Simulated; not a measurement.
# H2SeO4: field gradients as cell or settings change, part 4 of 4

Starting from relaxed positions, H2SeO4 is deformed in several ways, and the gradients at the nuclei are followed. The cell is a COD entry.

DFT, PBE, plane-wave PAW, default files, scalar-relativistic. The steps go on from the part before.

### Step 5. Volume scaled by 1.03, ions relaxed

Input file input.yaml:

```yaml
crystal:
  lattice:
    - [4.6690782247, 0.0, 0.0]
    - [0.0, 8.2617022977, 0.0]
    - [0.0, 0.0, 8.6261757974]
  atoms:
    - { symbol: H, position: [0.1876285926, 0.2731905074, 0.2928479443] }
    - { symbol: H, position: [0.6876285926, 0.2268094926, 0.7071520557] }
    - { symbol: H, position: [0.3123714074, 0.7268094926, 0.7928479443] }
    - { symbol: H, position: [0.8123714074, 0.7731905074, 0.2071520557] }
    - { symbol: H, position: [0.7388905009, 0.5410157973, 0.4901724532] }
    - { symbol: H, position: [0.2388905009, 0.9589842027, 0.5098275468] }
    - { symbol: H, position: [0.7611094991, 0.4589842027, -0.0098275468] }
    - { symbol: H, position: [0.2611094991, 0.0410157973, 1.0098275468] }
    - { symbol: Se, position: [0.185716291, 0.5385518431, 0.377036162] }
    - { symbol: Se, position: [0.685716291, 0.9614481569, 0.622963838] }
    - { symbol: Se, position: [0.314283709, 0.4614481569, 0.877036162] }
    - { symbol: Se, position: [0.814283709, 0.0385518431, 0.122963838] }
    - { symbol: O, position: [0.3416131357, 0.355636902, 0.3252239266] }
    - { symbol: O, position: [0.8416131357, 0.144363098, 0.6747760734] }
    - { symbol: O, position: [0.1583868643, 0.644363098, 0.8252239266] }
    - { symbol: O, position: [0.6583868643, 0.855636902, 0.1747760734] }
    - { symbol: O, position: [0.9284858015, 0.4791836476, 0.5119691772] }
    - { symbol: O, position: [0.4284858015, 0.0208163524, 0.4880308228] }
    - { symbol: O, position: [0.5715141985, 0.5208163524, 0.0119691772] }
    - { symbol: O, position: [0.0715141985, 0.9791836476, 0.9880308228] }
    - { symbol: O, position: [0.4508767449, 0.6372520407, 0.4606715854] }
    - { symbol: O, position: [0.9508767449, 0.8627479593, 0.5393284146] }
    - { symbol: O, position: [0.0491232551, 0.3627479593, 0.9606715854] }
    - { symbol: O, position: [0.5491232551, 0.1372520407, 0.0393284146] }
    - { symbol: O, position: [0.034936797, 0.6268459047, 0.2267682831] }
    - { symbol: O, position: [0.534936797, 0.8731540953, 0.7732317169] }
    - { symbol: O, position: [0.465063203, 0.3731540953, 0.7267682831] }
    - { symbol: O, position: [0.965063203, 0.1268459047, 0.2732317169] }
kpoints:
  mp_grid: { grid: [5, 3, 3] }
scf:
  occupations: { method: fermi_dirac, width: 0.02 }
hamiltonian:
  xc: pbe
  pseudopotentials: { kind: paw }
output:
  forces: true
  stress: true
  populations: true
  efg:
    quadrupole_moments_barn: { H: 0.00285783, O: -0.02558 }
    contact_densities: true
relax:
  f_tol: 0.02
  max_steps: 60
```

The run is started by

```bash
dft run input.yaml --threads 4 --pin off --max-ram 8192MiB --backend cpu --events-out ev --progress --plain --runs-dir out
```

Standard output:

```text
Warning: output.stress: scf.convergence.dr2_threshold = 1e-7 eV (the SCF's general default) is looser than the 2.8e-9 eV advised for a printed stress (1e-10 eV for each atom of the cell: 28). What an SCF threshold leaves in a stress goes as its square root, and in the free energy as the threshold itself, and one threshold admits the most on a small cell: of the crystals measured, under no hybrid functional and no lock of the moments, on runs that ended without the residual-converged pass, on stresses that held no estimate of that error, the worst erred by over 100 MPa in a component at 1e-7 eV an atom and by under 5 at 1e-10. Every solve of this run answers to scf.convergence.dr2_threshold, and the tensor of one is reported: a single SCF on the reported geometry and on this run's grids (its basis.xc_grid and basis.ecutrho_ratio typed), with scf.convergence.dr2_threshold at 2.8e-9 eV or tighter, prints it and tightens no other solve. Else set scf.convergence.dr2_threshold to 2.8e-9 eV or tighter. The threshold is an SCF's pass mark: one that does not reach it within its budget of iterations ends unconverged, or closes short of it on a stop that the run arms, and scf.convergence.dr2_threshold's page says what that costs each kind of run
Warning: RAYON_NUM_THREADS=4 ignored (pool sized by the plan → 4); use --threads N
Engine: dft, aarch64-unknown-linux-gnu
Pseudopotentials: kind: paw
Pseudopotential: H, paw, valence charge 1, recommended cutoff 420 eV (normal), H.paw
Pseudopotential: Se, paw, valence charge 16, recommended cutoff 420 eV (normal), Se.paw
Pseudopotential: O, paw, valence charge 6, recommended cutoff 420 eV (normal), O.paw
Functional definition: PBE
  parameter kappa = 0.804
  parameter beta = 0.06672455060314922
  exchange = pbe_x(kappa = kappa, mu = beta*pi^2/3)
  correlation = pbe_c(beta = beta)
Crystal: 28 atoms, lattice volume = 332.751 Å³
Basis set: ecut = 420 eV, 6493 PW (Γ), exchange–correlation on 64×120×120 points (8 copies of the dense FFT grid, shifted against one another)
Bands: 112, of which v1, the nominal top of the filled ones, is band 84 counted from 1 (83 counted from 0)
Symmetry: 4 space group operations
Space group: P212121 (ITA 19), of the structure as read, at distance tolerance 6.9e-5 Å
k-points: 12 of 45 (time reversal used)
Non-local potential: H, projectors of the file, l = 0: 2, l = 1: 1
Non-local potential: Se, projectors of the file, l = 0: 2, l = 1: 2, l = 2: 3, l = 3: 1
Non-local potential: O, projectors of the file, l = 0: 2, l = 1: 2, l = 2: 1
PAW form: soft (Blöchl's): semilocal exchange-correlation on the pseudo side does not see the compensation charge
PAW one-centre angular grid: H, 110 points (default); XC on 64 Gauss nodes
PAW one-centre angular grid: Se, 590 points (default); XC on 64 Gauss nodes
PAW one-centre angular grid: O, 110 points (default); XC on 64 Gauss nodes
Initial density: superposition of atomic densities (neutral atoms: chi_scale 0, normalization atom), corrected by the library's trained network
Initial wavefunctions: pseudopotential atomic-orbital guess
Functional: x = pbe(κ = 0.804, μ = 0.2195149727645171), c = pbe(β = 0.06672455060314922)
SCF iter   1: F=—  HF=-31062.397927 eV  |F-HF|=—  |Δ(HF+E_count)|=         —  Δρ=3.40e-3  dr2=3.71e-2  ethr=1.77e-3  ⟨swp⟩=5.6  Hψ=5558  notcnv=0  defer=99
preconditioner: auto → Resta (q_TF=auto, 2.435 Å⁻¹)  ε∞=3.1  [insulator: Δε(μ)=3.294 eV  Ē_g=15.791 eV  σ=0.020 eV  W_gap=1.00  n_scr=78 (ndim 8)  ℏωp=23.0 eV  f_vac=0.196  D(μ)=0.00/eV (n_scr^D=0)  ε∞_Penn≈3.1]
SCF iter   2: F=—  HF=-31062.393985 eV  |F-HF|=—  |Δ(HF+E_count)|=   3.94e-3  Δρ=1.95e-3  dr2=6.90e-3  ethr=2.21e-5  ⟨swp⟩=2.8  Hψ=2051  notcnv=0  defer=288
SCF iter   3: F=—  HF=-31062.394280 eV  |F-HF|=—  |Δ(HF+E_count)|=   2.95e-4  Δρ=7.80e-4  dr2=1.86e-3  ethr=4.11e-6  ⟨swp⟩=2.0  Hψ=1640  notcnv=0  defer=288
SCF iter   4: F=—  HF=-31062.394807 eV  |F-HF|=—  |Δ(HF+E_count)|=   5.27e-4  Δρ=3.66e-4  dr2=3.96e-4  ethr=1.11e-6  ⟨swp⟩=2.7  Hψ=1727  notcnv=0  defer=288
SCF iter   5: F=—  HF=-31062.394952 eV  |F-HF|=—  |Δ(HF+E_count)|=   1.45e-4  Δρ=1.14e-4  dr2=5.17e-5  ethr=2.36e-7  ⟨swp⟩=2.0  Hψ=1624  notcnv=0  defer=288
SCF iter   6: F=-31062.394963 eV  HF=-31062.394962 eV  |F-HF|=7.23e-7  |Δ(HF+E_count)|=   1.03e-5  Δρ=3.04e-5  dr2=3.35e-6  ethr=5.95e-9  ⟨swp⟩=5.0  Hψ=4318  notcnv=0
SCF 1 converged in 6 iterations: F = -31062.394963 eV  dr2 = 3.35e-6
relax step   1: F+E_penalty+E_count = -31062.39496319 eV  Δ(F+E_penalty+E_count) = +0.000e0 eV  max|allowed force component| = 4.676e-1 eV/Å  Δτ_max = 0.0000 Å  (6 SCF iters, dr2 threshold 1.00e-5 eV, accepted)
[... 11 lines left out ...]
relax step   2: F+E_penalty+E_count = -31062.45950504 eV  Δ(F+E_penalty+E_count) = -6.454e-2 eV  max|allowed force component| = 2.406e-1 eV/Å  Δτ_max = 0.0309 Å  (6 SCF iters, dr2 threshold 1.37e-5 eV, accepted)
[... 8 lines left out ...]
relax step   3: F+E_penalty+E_count = -31062.47947365 eV  Δ(F+E_penalty+E_count) = -1.997e-2 eV  max|allowed force component| = 2.937e-2 eV/Å  Δτ_max = 0.0231 Å  (6 SCF iters, dr2 threshold 3.62e-6 eV, accepted)
[... 10 lines left out ...]
relax step   4: F+E_penalty+E_count = -31062.47865038 eV  Δ(F+E_penalty+E_count) = +8.233e-4 eV  max|allowed force component| = 3.276e-2 eV/Å  Δτ_max = 0.0257 Å  (8 SCF iters, rejected (line search))
[... 10 lines left out ...]
relax step   5: F+E_penalty+E_count = -31062.48041970 eV  Δ(F+E_penalty+E_count) = -9.460e-4 eV  max|allowed force component| = 1.894e-2 eV/Å  Δτ_max = 0.0128 Å  (8 SCF iters, accepted)
NSCF: frozen V_eff on 12 k-points
the band table was solved once a step of the walk had ended and its energy, with any forces and stress, was formed, with the checks that follow a solve (7229 applications of the Hamiltonian). They found nothing against the state; the energy, forces and stress were not computed again (output.eigenvalues in the input reference)
SCF converged after 8 iterations
Free energy (F): -31062.480420 eV
Harris-Foulkes:  -31062.480420 eV  (|F-HF|=4.23e-8)
Internal energy: -31062.480420 eV  (E = F + TS)
E sigma→0 (E₀):  -31062.480420 eV
Fermi energy:    2.906238 eV
--- Per-component energies (eV) ---
[... 14 lines left out ...]
--- Forces (eV/Å), atoms counted from 1 ---
  atom   1  H     -0.00087146    -0.00292407    -0.00246181
  atom   2  H     -0.00087146     0.00292407     0.00246181
  atom   3  H      0.00087146     0.00292407    -0.00246181
  atom   4  H      0.00087146    -0.00292407     0.00246181
  atom   5  H     -0.00439996    -0.00088053    -0.00170810
  atom   6  H     -0.00439996     0.00088053     0.00170810
[... 22 lines left out ...]
  max |Σ_I F_I| component: 1.73e-18 eV/Å
--- Stress (GPa, compression-positive) ---
        1.095972       0.000000       0.000000
        0.000000       1.447246       0.000000
        0.000000       0.000000       1.452851
  P = ⅓ Tr σ = 1.3320 GPa (13.320 kbar)
--- PAW observables at the nuclei: V_zz in 10²¹ V/m², potentials from the cell's mean, atoms counted from 1 ---
  atom   1  H  V_zz =    +2.523324   η = 0.1635   by run symmetry: allowed   C_q = +0.1744 MHz
            electrostatic potential = -34.535295 V   contact ρ = 2.600009 e/Å³
  atom   2  H  V_zz =    +2.523324   η = 0.1635   by run symmetry: allowed   C_q = +0.1744 MHz
            electrostatic potential = -34.535295 V   contact ρ = 2.600009 e/Å³
  atom   3  H  V_zz =    +2.523324   η = 0.1635   by run symmetry: allowed   C_q = +0.1744 MHz
            electrostatic potential = -34.535295 V   contact ρ = 2.600009 e/Å³
  atom   4  H  V_zz =    +2.523324   η = 0.1635   by run symmetry: allowed   C_q = +0.1744 MHz
            electrostatic potential = -34.535295 V   contact ρ = 2.600009 e/Å³
  atom   5  H  V_zz =    +2.302618   η = 0.1653   by run symmetry: allowed   C_q = +0.1591 MHz
            electrostatic potential = -34.545987 V   contact ρ = 2.561244 e/Å³
  atom   6  H  V_zz =    +2.302618   η = 0.1653   by run symmetry: allowed   C_q = +0.1591 MHz
            electrostatic potential = -34.545987 V   contact ρ = 2.561244 e/Å³
  atom   7  H  V_zz =    +2.302618   η = 0.1653   by run symmetry: allowed   C_q = +0.1591 MHz
            electrostatic potential = -34.545987 V   contact ρ = 2.561244 e/Å³
  atom   8  H  V_zz =    +2.302618   η = 0.1653   by run symmetry: allowed   C_q = +0.1591 MHz
            electrostatic potential = -34.545987 V   contact ρ = 2.561244 e/Å³
  atom   9  Se V_zz =    -7.747748   η = 0.6312   by run symmetry: allowed
            electrostatic potential = -4700.001877 V   contact ρ = 262853.525397 e/Å³
  atom  10  Se V_zz =    -7.747748   η = 0.6312   by run symmetry: allowed
            electrostatic potential = -4700.001877 V   contact ρ = 262853.525397 e/Å³
  atom  11  Se V_zz =    -7.747748   η = 0.6312   by run symmetry: allowed
            electrostatic potential = -4700.001877 V   contact ρ = 262853.525397 e/Å³
  atom  12  Se V_zz =    -7.747748   η = 0.6312   by run symmetry: allowed
            electrostatic potential = -4700.001877 V   contact ρ = 262853.525397 e/Å³
  atom  13  O  V_zz =   +16.071150   η = 0.9044   by run symmetry: allowed   C_q = -9.9404 MHz
            electrostatic potential = -616.460995 V   contact ρ = 2158.837614 e/Å³
  atom  14  O  V_zz =   +16.071150   η = 0.9044   by run symmetry: allowed   C_q = -9.9404 MHz
            electrostatic potential = -616.460995 V   contact ρ = 2158.837614 e/Å³
  atom  15  O  V_zz =   +16.071150   η = 0.9044   by run symmetry: allowed   C_q = -9.9404 MHz
            electrostatic potential = -616.460995 V   contact ρ = 2158.837614 e/Å³
  atom  16  O  V_zz =   +16.071150   η = 0.9044   by run symmetry: allowed   C_q = -9.9404 MHz
            electrostatic potential = -616.460995 V   contact ρ = 2158.837614 e/Å³
  atom  17  O  V_zz =   +16.081122   η = 0.8484   by run symmetry: allowed   C_q = -9.9465 MHz
            electrostatic potential = -616.493737 V   contact ρ = 2159.094031 e/Å³
  atom  18  O  V_zz =   +16.081122   η = 0.8484   by run symmetry: allowed   C_q = -9.9465 MHz
            electrostatic potential = -616.493737 V   contact ρ = 2159.094031 e/Å³
  atom  19  O  V_zz =   +16.081122   η = 0.8484   by run symmetry: allowed   C_q = -9.9465 MHz
            electrostatic potential = -616.493737 V   contact ρ = 2159.094031 e/Å³
  atom  20  O  V_zz =   +16.081122   η = 0.8484   by run symmetry: allowed   C_q = -9.9465 MHz
            electrostatic potential = -616.493737 V   contact ρ = 2159.094031 e/Å³
  atom  21  O  V_zz =   +18.747762   η = 0.1467   by run symmetry: allowed   C_q = -11.5959 MHz
            electrostatic potential = -617.248332 V   contact ρ = 2160.685437 e/Å³
  atom  22  O  V_zz =   +18.747762   η = 0.1467   by run symmetry: allowed   C_q = -11.5959 MHz
            electrostatic potential = -617.248332 V   contact ρ = 2160.685437 e/Å³
  atom  23  O  V_zz =   +18.747762   η = 0.1467   by run symmetry: allowed   C_q = -11.5959 MHz
            electrostatic potential = -617.248332 V   contact ρ = 2160.685437 e/Å³
  atom  24  O  V_zz =   +18.747762   η = 0.1467   by run symmetry: allowed   C_q = -11.5959 MHz
            electrostatic potential = -617.248332 V   contact ρ = 2160.685437 e/Å³
  atom  25  O  V_zz =   +18.618879   η = 0.1434   by run symmetry: allowed   C_q = -11.5162 MHz
            electrostatic potential = -617.255725 V   contact ρ = 2160.775635 e/Å³
  atom  26  O  V_zz =   +18.618879   η = 0.1434   by run symmetry: allowed   C_q = -11.5162 MHz
            electrostatic potential = -617.255725 V   contact ρ = 2160.775635 e/Å³
  atom  27  O  V_zz =   +18.618879   η = 0.1434   by run symmetry: allowed   C_q = -11.5162 MHz
            electrostatic potential = -617.255725 V   contact ρ = 2160.775635 e/Å³
  atom  28  O  V_zz =   +18.618879   η = 0.1434   by run symmetry: allowed   C_q = -11.5162 MHz
            electrostatic potential = -617.255725 V   contact ρ = 2160.775635 e/Å³
--- Band table (eV; the first three rows and the last of 12) ---
[... 4 lines left out ...]
--- Relaxed structure (5 steps of the walk, 4 accepted, 0 SCFs on fresh bases) ---
  F+E_penalty+E_count = -31062.48041970 eV   max|allowed force component| = 1.894e-2 eV/Å
  atoms:
    - { symbol: H, position: [0.1813041757225198, 0.27552529265848197, 0.2924203751382996] }
    - { symbol: H, position: [0.6813041757225199, 0.22447470734151806, 0.7075796248617005] }
    - { symbol: H, position: [0.3186958242774803, 0.7244747073415181, 0.7924203751382997] }
    - { symbol: H, position: [0.8186958242774803, 0.7755252926584818, 0.20757962486170037] }
    - { symbol: H, position: [0.7396957987257244, 0.5414959585197799, 0.48605013648206524] }
    - { symbol: H, position: [0.2396957987257244, 0.95850404148022, 0.5139498635179348] }
    - { symbol: H, position: [0.7603042012742757, 0.4585040414802201, -0.013949863517934761] }
    - { symbol: H, position: [0.26030420127427556, 0.041495958519779885, 1.0139498635179347] }
    - { symbol: Se, position: [0.18424947974886113, 0.5390463284447474, 0.37545009943745344] }
    - { symbol: Se, position: [0.6842494797488612, 0.9609536715552525, 0.6245499005625466] }
    - { symbol: Se, position: [0.315750520251139, 0.4609536715552525, 0.8754500994374534] }
    - { symbol: Se, position: [0.8157505202511389, 0.03904632844474749, 0.1245499005625466] }
    - { symbol: O, position: [0.33470303014285047, 0.3567380650638484, 0.32384333932610015] }
    - { symbol: O, position: [0.8347030301428504, 0.14326193493615164, 0.6761566606738998] }
    - { symbol: O, position: [0.16529696985714964, 0.6432619349361517, 0.8238433393261002] }
    - { symbol: O, position: [0.6652969698571498, 0.8567380650638483, 0.17615666067389982] }
    - { symbol: O, position: [0.9276821702247481, 0.4817981115672011, 0.5091019963648551] }
    - { symbol: O, position: [0.4276821702247478, 0.018201888432798845, 0.4908980036351449] }
    - { symbol: O, position: [0.5723178297752523, 0.5182018884327989, 0.009101996364855015] }
    - { symbol: O, position: [0.07231782977525224, 0.9817981115672012, 0.9908980036351451] }
    - { symbol: O, position: [0.44828567353074844, 0.6347847256102074, 0.45894883002481884] }
    - { symbol: O, position: [0.9482856735307486, 0.8652152743897925, 0.5410511699751812] }
    - { symbol: O, position: [0.051714326469251636, 0.3652152743897924, 0.9589488300248187] }
    - { symbol: O, position: [0.5517143264692518, 0.13478472561020757, 0.041051169975181184] }
    - { symbol: O, position: [0.03620465189856836, 0.6277808576176769, 0.22695830579499926] }
    - { symbol: O, position: [0.5362046518985685, 0.872219142382323, 0.7730416942050008] }
    - { symbol: O, position: [0.4637953481014317, 0.372219142382323, 0.7269583057949992] }
    - { symbol: O, position: [0.9637953481014319, 0.12778085761767696, 0.27304169420500063] }
--- Löwdin populations: 28 sites ---
  site symbol       q [e]
[... 28 lines left out ...]
  spilling = 0.009746 (of n_electrons = 168.000000)
```

It took 50 s on 4 threads of Arm Neoverse V2, shared host; peak memory 1.3 GiB.

The steps of the relaxation:

```csv
step,energy change (eV),largest force component (eV/Å)
1,0.0000,0.468
2,-0.0645,0.241
3,-0.0845,0.029
4 (rejected),-0.0837,0.033
5,-0.0855,0.019
```

Largest displacement: 0.036 Å (atom 6 and its like, H); mean 0.028 Å.

At the end: gap on the mesh 3.52 eV, largest force 0.028 eV/Å, pressure 1.3 GPa.

What changed since step 2 (V_zz in 10²¹ V/m²):

```csv
site,atoms,"V_zz, PBE relaxed","V_zz, V × 1.03","η, PBE relaxed","η, V × 1.03"
H1,"1, 2, 3, …",2.50,2.52,0.17,0.16
H5,"5, 6, 7, …",2.23,2.30,0.17,0.17
Se,"9, 10, 11, …",-7.59,-7.75,0.62,0.63
O13,"13, 14, 15, …",16.07,16.07,0.90,0.90
O17,"17, 18, 19, …",16.09,16.08,0.84,0.85
O21,"21, 22, 23, …",18.68,18.75,0.15,0.15
O25,"25, 26, 27, …",18.61,18.62,0.14,0.14
```

The sizes of the gradients above 0.15 moved by 0.3 % in the median, 3 % at the site that moves most (small gradients counted from 0.15; H5, 2.23 to 2.30).

### Step 6. Gradients against volume

```csv
V/V₀,pressure (GPa),H1,H5,Se,O13,O17,O21
1.00,1.8,2.50,2.23,-7.59,16.07,16.09,18.68
1.02,1.5,2.51,2.27,-7.69,16.07,16.08,18.72
1.03,1.3,2.52,2.30,-7.75,16.07,16.08,18.75
1.04,1.2,2.53,2.32,-7.82,16.07,16.07,18.76
```

Columns: V_zz in 10²¹ V/m².

### Step 7. Spectra that follow from step 2

²H (I = 1, Q = 2.858 mb) in zero field: pure quadrupole lines, for atoms at rest. Strengths are squared matrix elements for a powder, against the strongest line of the same site.

```csv
site,count,line (MHz),strength
H1,4,0.015,1.00
H1,4,0.122,1.00
H1,4,0.137,1.00
H5,4,0.013,1.00
H5,4,0.109,1.00
H5,4,0.122,1.00
```

### Step 8. Outcome

The summary covers parts 1 to 4.

```
                                                   quantity                                                                                                           value
                                             state (step 2)                                             gap on the mesh 3.52 eV, largest force 0.025 eV/Å, pressure 1.8 GPa
                           V_zz by site, step 2 (10²¹ V/m²)                                          H1 2.50, H5 2.23, Se -7.59, O13 16.07, O17 16.09, O21 18.68, O25 18.61
                                largest C_Q in size, step 2                                                                                            11.6 MHz, ¹⁷O at O21
step 3 (volume scaled by 1.02, ions relaxed) against step 2  0.2 % in the median, 1.9 % at the site that moves most (small gradients counted from 0.15; H5, 2.232 to 2.273)
step 4 (volume scaled by 1.04, ions relaxed) against step 2      0.4 % in the median, 4 % at the site that moves most (small gradients counted from 0.15; H5, 2.23 to 2.32)
step 5 (volume scaled by 1.03, ions relaxed) against step 2      0.3 % in the median, 3 % at the site that moves most (small gradients counted from 0.15; H5, 2.23 to 2.30)
                     exponent of V_zz against volume at O21                                                                                                             0.1
```

In words: Site O21 (1 Se at 1.63 Å; also 1 H at 1.57 Å) carries the largest gradient. The gradient at O21 goes roughly as volume to the power 0.1, so it grows as the cell expands. The ²H zero-field lines reach up to 0.137 MHz, too low for direct NQR; such couplings are read from NMR line shapes.

The gaps are Kohn-Sham values of a semilocal functional, not quasiparticle or optical gaps. Such gaps usually fall short of the measured ones.
